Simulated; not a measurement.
# Cs2RbInF6: freezing in a mode, part 2 of 2

The task, for Cs2RbInF6: trace the energy along mode 1.

DFT PBEsol, scalar-relativistic, plane waves, PAW.

### Step 12. At x = 0.228 Å

Contents of input.yaml:

```yaml
crystal:
  lattice:
    - [0.0, 4.7177140811, 4.7177140811]
    - [4.7177140811, 0.0, 4.7177140811]
    - [4.7177140811, 4.7177140811, 0.0]
  atoms:
    - { symbol: Cs, position: [0.75, 0.75, 0.75] }
    - { symbol: Cs, position: [0.25, 0.25, 0.25] }
    - { symbol: Rb, position: [0.5, 0.5, 0.5] }
    - { symbol: In, position: [0.0, 0.0, 0.0] }
    - { symbol: F, position: [0.7622013941, 0.2037001443, 0.2377986059] }
    - { symbol: F, position: [0.2207493751, 0.2207493751, 0.8133490866] }
    - { symbol: F, position: [0.2377986059, 0.7962998557, 0.7622013941] }
    - { symbol: F, position: [0.2037001443, 0.7622013941, 0.2377986059] }
    - { symbol: F, position: [0.7962998557, 0.2377986059, 0.7622013941] }
    - { symbol: F, position: [0.7792506249, 0.7792506249, 0.1866509134] }
basis:
  ecutwfc: 420
kpoints:
  mp_grid: { grid: [4, 4, 4] }
hamiltonian:
  xc: pbesol
scf:
  occupations: { method: gaussian, width: 0.05 }
output:
  forces: true
  stress: true
  eigenvalues: true
```

The run is started by

```sh
> dft run input.yaml --threads 2 --pin off --max-ram 5120MiB --backend cpu --events-out ev --progress --plain --runs-dir out
```

Log, shortened:

```text
[...]
SCF converged after 7 iterations
Free energy (F): -24727.257854 eV
[...]
E sigma→0 (E₀):  -24727.257854 eV
Fermi energy:    4.720527 eV
[...]
--- Forces (eV/Å), atoms counted from 1 ---
  atom   1  Cs    -0.00749316    -0.00749316    -0.00097968
  atom   2  Cs     0.00749316     0.00749316     0.00097968
  atom   3  Rb    -0.00000000    -0.00000000     0.00000000
[...]
  atom   5  F     -0.09020803    -0.01149433    -0.02973713
  atom   6  F      0.02071112     0.02071112    -0.12903594
  atom   7  F      0.09020803     0.01149433     0.02973713
  atom   8  F     -0.01149433    -0.09020803    -0.02973713
[...]
--- Stress (GPa, compression-positive) ---
       -0.204228       0.032533      -0.003003
        0.032533      -0.204228      -0.003003
       -0.003003      -0.003003      -0.383527
  P = ⅓ Tr σ = -0.2640 GPa (-2.640 kbar)
--- Band table (eV; the first three rows and the last of 24) ---
[...]
```

It took 9.6 s on 2 threads of Arm Neoverse V1, shared host; peak memory 0.61 GiB.

### Step 13. At x = 0.163 Å

Contents of input.yaml:

```yaml
crystal:
  lattice:
    - [0.0, 4.7177140811, 4.7177140811]
    - [4.7177140811, 0.0, 4.7177140811]
    - [4.7177140811, 4.7177140811, 0.0]
  atoms:
    - { symbol: Cs, position: [0.75, 0.75, 0.75] }
    - { symbol: Cs, position: [0.25, 0.25, 0.25] }
    - { symbol: Rb, position: [0.5, 0.5, 0.5] }
    - { symbol: In, position: [0.0, 0.0, 0.0] }
    - { symbol: F, position: [0.7670726029, 0.2085713531, 0.2329273971] }
    - { symbol: F, position: [0.2207493751, 0.2207493751, 0.8036066689] }
    - { symbol: F, position: [0.2329273971, 0.7914286469, 0.7670726029] }
    - { symbol: F, position: [0.2085713531, 0.7670726029, 0.2329273971] }
    - { symbol: F, position: [0.7914286469, 0.2329273971, 0.7670726029] }
    - { symbol: F, position: [0.7792506249, 0.7792506249, 0.1963933311] }
basis:
  ecutwfc: 420
kpoints:
  mp_grid: { grid: [4, 4, 4] }
hamiltonian:
  xc: pbesol
scf:
  occupations: { method: gaussian, width: 0.05 }
output:
  forces: true
  stress: true
  eigenvalues: true
```

The run is started by

```sh
> dft run input.yaml --threads 2 --pin off --max-ram 5120MiB --backend cpu --events-out ev --progress --plain --runs-dir out
```

Log, shortened:

```text
[...]
SCF converged after 7 iterations
Free energy (F): -24727.248443 eV
[...]
E sigma→0 (E₀):  -24727.248443 eV
Fermi energy:    4.746146 eV
[...]
--- Forces (eV/Å), atoms counted from 1 ---
  atom   1  Cs    -0.00269870    -0.00269870    -0.00039379
  atom   2  Cs     0.00269870     0.00269870     0.00039379
  atom   3  Rb    -0.00000000    -0.00000000     0.00000000
[...]
  atom   5  F     -0.04622421    -0.00594169    -0.02631009
  atom   6  F      0.02301109     0.02301109    -0.06682787
  atom   7  F      0.04622421     0.00594169     0.02631009
  atom   8  F     -0.00594169    -0.04622421    -0.02631009
[...]
--- Stress (GPa, compression-positive) ---
       -0.110904       0.015620      -0.001258
        0.015620      -0.110904      -0.001258
       -0.001258      -0.001258      -0.203408
  P = ⅓ Tr σ = -0.1417 GPa (-1.417 kbar)
--- Band table (eV; the first three rows and the last of 24) ---
[...]
```

Run time: 9.5 s. Hardware: 2 threads of Arm Neoverse V1, shared host; peak memory 0.61 GiB.

### Step 14. A further run, with the input changed

input.yaml, as its differences from that of step 13:

```diff
@@ -24,5 +24,9 @@
   occupations: { method: gaussian, width: 0.05 }
+  max_iter: 60
 output:
   forces: true
+  eigenvalues: true
   stress: true
-  eigenvalues: true
+magnetization:
+  spin_polarized: true
+  initial_magnetization: 40
```

The run is started by

```sh
> dft run input.yaml --threads 2 --pin off --max-ram 5120MiB --backend cpu --events-out ev --progress --plain --runs-dir out
```

Log, shortened:

```text
Warning: RAYON_NUM_THREADS=2 ignored (pool sized by the plan → 2); use --threads N
[...]
[... 6 set-up lines as earlier in the session ...]
[...]
Crystal: 10 atoms, lattice volume = 210.003 Å³
[...]
WARN: the starting moments were not kept: the SCF closed with an absolute magnetisation of 5.9e-6 μB, where they sum to 40 μB in size (10 sites). That is at most 0.1 of that sum. Measured as dr2_m measures the in/out step, that magnetisation stands 4.3e-12 eV from none, at or under the [...]
  atom   2  Cs     0.00268956     0.00268956     0.00039409
  atom   3  Rb    -0.00000000    -0.00000000     0.00000000
  atom   4  In     0.00000000    -0.00000000     0.00000000
  atom   5  F     -0.04622979    -0.00594164    -0.02630938
  atom   6  F      0.02300816     0.02300816    -0.06682687
  atom   7  F      0.04622979     0.00594164     0.02630938
  atom   8  F     -0.00594164    -0.04622979    -0.02630938
[...]
--- Stress (GPa, compression-positive) ---
       -0.110901       0.015618      -0.001250
        0.015618      -0.110901      -0.001250
       -0.001250      -0.001250      -0.203404
  P = ⅓ Tr σ = -0.1417 GPa (-1.417 kbar)
--- Band table (eV; the first three rows and the last of 48) ---
[...]
```

Wall time 37 s (2 threads of Arm Neoverse V1, shared host); peak memory 0.82 GiB.

### Step 15. Can this result be trusted?

This run ends as converged, with warnings (seeded moment not kept). Its log warns: «the starting moments were not kept: the SCF closed with an absolute magnetisation of 5.9e-6 μB, where they sum to 40 μB in size (10 sites) ...»

Look at the input: magnetization.spin_polarized is true; magnetization.initial_magnetization is 40. What could go wrong: unrealistic starting moment. The run ends with a total moment of 0.00 μB. Here it did no harm, as the sound run's energy shows (within 1 meV an atom).

To undo it: delete magnetization.spin_polarized and magnetization.initial_magnetization (the default then holds).

| run | ending | energy change | pressure (GPa) | gap (eV) | force (eV/Å) | cycles | time |
| --- | --- | --- | --- | --- | --- | --- | --- |
| step 13 | converged | 0 | -0.1 | 5.45 | 0.07 | 7 | 9.5 s |
| altered | converged | 0.0 meV/atom | -0.1 | 5.45 | 0.07 | 14 | 37 s |

With the changed spin polarisation the energy stays within 0.5 meV/atom: no moment survives, so both runs end on the same non-magnetic state.

### Step 16. At x = 0.098 Å

Contents of input.yaml:

```yaml
crystal:
  lattice:
    - [0.0, 4.7177140811, 4.7177140811]
    - [4.7177140811, 0.0, 4.7177140811]
    - [4.7177140811, 4.7177140811, 0.0]
  atoms:
    - { symbol: Cs, position: [0.75, 0.75, 0.75] }
    - { symbol: Cs, position: [0.25, 0.25, 0.25] }
    - { symbol: Rb, position: [0.5, 0.5, 0.5] }
    - { symbol: In, position: [0.0, 0.0, 0.0] }
    - { symbol: F, position: [0.7719438117, 0.2134425619, 0.2280561883] }
    - { symbol: F, position: [0.2207493751, 0.2207493751, 0.7938642513] }
    - { symbol: F, position: [0.2280561883, 0.7865574381, 0.7719438117] }
    - { symbol: F, position: [0.2134425619, 0.7719438117, 0.2280561883] }
    - { symbol: F, position: [0.7865574381, 0.2280561883, 0.7719438117] }
    - { symbol: F, position: [0.7792506249, 0.7792506249, 0.2061357487] }
basis:
  ecutwfc: 420
kpoints:
  mp_grid: { grid: [4, 4, 4] }
hamiltonian:
  xc: pbesol
scf:
  occupations: { method: gaussian, width: 0.05 }
output:
  forces: true
  stress: true
  eigenvalues: true
```

The run is started by

```sh
> dft run input.yaml --threads 2 --pin off --max-ram 5120MiB --backend cpu --events-out ev --progress --plain --runs-dir out
```

Log, shortened:

```text
[...]
SCF converged after 6 iterations
Free energy (F): -24727.240530 eV
[...]
E sigma→0 (E₀):  -24727.240530 eV
Fermi energy:    4.763467 eV
[...]
--- Forces (eV/Å), atoms counted from 1 ---
  atom   1  Cs    -0.00057308    -0.00057308    -0.00011572
  atom   2  Cs     0.00057308     0.00057308     0.00011572
  atom   3  Rb    -0.00000000    -0.00000000     0.00000000
[...]
  atom   5  F     -0.01638165    -0.00215703    -0.01784963
  atom   6  F      0.01713206     0.01713206    -0.02398906
  atom   7  F      0.01638165     0.00215703     0.01784963
  atom   8  F     -0.00215703    -0.01638165    -0.01784963
[...]
--- Stress (GPa, compression-positive) ---
       -0.045347       0.005355      -0.000292
        0.005355      -0.045347      -0.000292
       -0.000292      -0.000292      -0.078848
  P = ⅓ Tr σ = -0.0565 GPa (-0.565 kbar)
--- Band table (eV; the first three rows and the last of 24) ---
[...]
```

Wall time 8.5 s (2 threads of Arm Neoverse V1, shared host); peak memory 0.61 GiB.

### Step 17. Changing settings: ecutwfc 200 eV, mp_grid.grid [6, 6, 6]

input.yaml, as its differences from that of step 16:

```diff
@@ -17,5 +17,5 @@
 basis:
-  ecutwfc: 420
+  ecutwfc: "200 eV"
 kpoints:
-  mp_grid: { grid: [4, 4, 4] }
+  mp_grid: { grid: [6, 6, 6] }
 hamiltonian:
@@ -26,3 +26,3 @@
   forces: true
+  eigenvalues: true
   stress: true
-  eigenvalues: true
```

The run is started by

```sh
> dft run input.yaml --threads 2 --pin off --max-ram 5120MiB --backend cpu --events-out ev --progress --plain --runs-dir out
```

Log, shortened:

```text
Warning: basis.ecutwfc = 200 eV is below the records' recommended 420 eV, and the density's cutoff is lower with it unless basis.ecutrho_ratio is high enough to keep the records' density cutoff: compare with a run at a higher cutoff
Warning: RAYON_NUM_THREADS=2 ignored (pool sized by the plan → 2); use --threads N
[...]
[... 3 set-up lines as earlier in the session ...]
[...]
  atom   2  Cs     0.00734141     0.00734141    -0.00072753
  atom   3  Rb    -0.00000000    -0.00000000     0.00000000
  atom   4  In    -0.00000000    -0.00000000     0.00000000
  atom   5  F      1.53949169    -0.00486592    -0.11273044
  atom   6  F      0.10575151     0.10575151     1.52104157
  atom   7  F     -1.53949169     0.00486592     0.11273044
  atom   8  F     -0.00486592     1.53949169    -0.11273044
[...]
--- Stress (GPa, compression-positive) ---
        4.480304      -0.005488       0.001500
       -0.005488       4.480304       0.001500
        0.001500       0.001500       4.461699
  P = ⅓ Tr σ = 4.4741 GPa (44.741 kbar)
--- Band table (eV; the first three rows and the last of 68) ---
[...]
```

Wall time 11 s (2 threads of Arm Neoverse V1, shared host); peak memory 0.49 GiB.

| run | ending | energy change | pressure (GPa) | gap (eV) | force (eV/Å) | cycles | time |
| --- | --- | --- | --- | --- | --- | --- | --- |
| step 16 | converged | 0 | -0.1 | 5.46 | 0.03 | 6 | 8.5 s |
| variant | converged | +7.20 eV/atom | 4.5 | 5.32 | 1.54 | 8 | 11 s |

Changing the cutoff and k-point mesh moves the energy by +7.20 eV/atom, and the pressure goes from -0.1 to 4.5 GPa, the gap on the mesh goes from 5.46 to 5.32 eV and the largest force goes from 0.03 to 1.54 eV/Å. More than one kind of setting changed, and this run alone doesn't tell their shares apart. A gap read on a mesh depends on which points the mesh holds, and a coarse mesh shifts the density too. The log warns that the cutoff is under what these potentials recommend, so the shift holds truncation error. The variant is not converged in its settings.

### Step 18. Point x = 0.033 Å

Contents of input.yaml:

```yaml
crystal:
  lattice:
    - [0.0, 4.7177140811, 4.7177140811]
    - [4.7177140811, 0.0, 4.7177140811]
    - [4.7177140811, 4.7177140811, 0.0]
  atoms:
    - { symbol: Cs, position: [0.75, 0.75, 0.75] }
    - { symbol: Cs, position: [0.25, 0.25, 0.25] }
    - { symbol: Rb, position: [0.5, 0.5, 0.5] }
    - { symbol: In, position: [0.0, 0.0, 0.0] }
    - { symbol: F, position: [0.7768150205, 0.2183137707, 0.2231849795] }
    - { symbol: F, position: [0.2207493751, 0.2207493751, 0.7841218337] }
    - { symbol: F, position: [0.2231849795, 0.7816862293, 0.7768150205] }
    - { symbol: F, position: [0.2183137707, 0.7768150205, 0.2231849795] }
    - { symbol: F, position: [0.7816862293, 0.2231849795, 0.7768150205] }
    - { symbol: F, position: [0.7792506249, 0.7792506249, 0.2158781663] }
basis:
  ecutwfc: 420
kpoints:
  mp_grid: { grid: [4, 4, 4] }
hamiltonian:
  xc: pbesol
scf:
  occupations: { method: gaussian, width: 0.05 }
output:
  forces: true
  stress: true
  eigenvalues: true
```

The run is started by

```sh
> dft run input.yaml --threads 2 --pin off --max-ram 5120MiB --backend cpu --events-out ev --progress --plain --runs-dir out
```

Log, shortened:

```text
Warning: RAYON_NUM_THREADS=2 ignored (pool sized by the plan → 2); use --threads N
[...]
[... 5 set-up lines as earlier in the session ...]
[...]
  atom   5  F     -0.00129531    -0.00024038    -0.00629954
  atom   6  F      0.00627259     0.00627259    -0.00215263
  atom   7  F      0.00129531     0.00024038     0.00629954
  atom   8  F     -0.00024038    -0.00129531    -0.00629954
[...]
--- Stress (GPa, compression-positive) ---
       -0.011505       0.000578      -0.000011
        0.000578      -0.011505      -0.000011
       -0.000011      -0.000011      -0.015233
  P = ⅓ Tr σ = -0.0127 GPa (-0.127 kbar)
--- Band table (eV; the first three rows and the last of 24) ---
[...]
```

It took 8.4 s on 2 threads of Arm Neoverse V1, shared host; peak memory 0.61 GiB.

### Step 19. Changing settings: same input

input.yaml, as its differences from that of step 18:

```diff
@@ -26,3 +26,3 @@
   forces: true
+  eigenvalues: true
   stress: true
-  eigenvalues: true
```

The run is started by

```sh
> dft run input.yaml --threads 2 --pin off --max-ram 5120MiB --backend cpu --events-out ev --progress --plain --runs-dir out
```

Log, shortened:

```text
Warning: RAYON_NUM_THREADS=2 ignored (pool sized by the plan → 2); use --threads N
[...]
[... 5 set-up lines as earlier in the session ...]
[...]
  atom   5  F     -0.00129531    -0.00024038    -0.00629954
  atom   6  F      0.00627259     0.00627259    -0.00215263
  atom   7  F      0.00129531     0.00024038     0.00629954
  atom   8  F     -0.00024038    -0.00129531    -0.00629954
[...]
--- Stress (GPa, compression-positive) ---
       -0.011505       0.000578      -0.000011
        0.000578      -0.011505      -0.000011
       -0.000011      -0.000011      -0.015233
  P = ⅓ Tr σ = -0.0127 GPa (-0.127 kbar)
--- Band table (eV; the first three rows and the last of 24) ---
[...]
```

Wall time 8.3 s (2 threads of Arm Neoverse V1, shared host); peak memory 0.61 GiB.

| run | ending | energy change | pressure (GPa) | gap (eV) | force (eV/Å) | cycles | time |
| --- | --- | --- | --- | --- | --- | --- | --- |
| step 18 | converged | 0 | 0.0 | 5.46 | 0.01 | 6 | 8.4 s |
| variant | converged | 0.0 meV/atom | 0.0 | 5.46 | 0.01 | 6 | 8.3 s |

Energy and cycle count are those of the reference, so the change (incidental keys) left the result and the number of cycles as they were.

### Step 20. Results of the scan

Collected from the runs (energy zero: the undisturbed cell):

| x (Å) | ΔE (meV/cell) | force along the mode (eV/Å) | pressure (GPa) | gap on the mesh (eV) |
| --- | --- | --- | --- | --- |
| -0.260 | -26.8 | -0.126 | -0.3 | 5.44 |
| -0.130 | -8.7 | -0.123 | -0.1 | 5.46 |
| 0.000 | 0.0 | 0.000 | 0.0 | 5.46 |
| 0.033 | -0.6 | 0.036 | 0.0 | 5.46 |
| 0.065 | -2.3 | 0.069 | 0.0 | 5.46 |
| 0.098 | -5.0 | 0.099 | -0.1 | 5.46 |
| 0.163 | -12.9 | 0.139 | -0.1 | 5.45 |
| 0.195 | -17.6 | 0.147 | -0.2 | 5.45 |
| 0.228 | -22.4 | 0.143 | -0.3 | 5.45 |

Not run, since symmetry makes them alike: 0.260 repeats -0.260, -0.195 repeats 0.195, 0.130 repeats -0.130, -0.065 repeats 0.065. Energy, pressure and gap are the same there.

### Step 21. Results

This closing draws on all 2 parts.

```
                                                                         quantity                                                                                                 value
                                                  harmonic wavenumber of the mode                                                                                              63i cm⁻¹
                               the same from the force at an amplitude of 0.033 Å                                                                                              63i cm⁻¹
                                                             lowest sampled point                                                        26.8 meV/cell below the start, at x = -0.260 Å
                       step 5, run with scf.algorithm direct_min (against step 4)                                                                                          0.0 meV/atom
                                     step 8, run with max_iter 5 (against step 7)                                                                           not converged, 5 SCF cycles
             step 11, run with ecutrho_ratio 9, accuracy medium (against step 10)                                                                                          0.0 meV/atom
step 14, run with spin_polarized true, initial_magnetization 40 (against step 13)                                                                              converged, 14 SCF cycles
       step 17, run with ecutwfc 200 eV, mp_grid.grid [6, 6, 6] (against step 16)  +7.20 eV/atom; the pressure goes from -0.1 to 4.5 GPa; the gap on the mesh goes from 5.46 to 5.32 eV
                                   step 19, run with same input (against step 18)                                                                                          0.0 meV/atom
```

**Reading.** The force at the smallest amplitude gives 63i cm⁻¹ against 63i cm⁻¹ from the phonon run, so the curve is close to a parabola there. The mode is unstable: the energy falls by 26.8 meV/cell at x = -0.260 Å, the end of the range, so the minimum lies farther out. Cell and other modes are frozen, so the relaxed gain would be larger. The gap on the mesh stays between 5.44 and 5.46 eV.
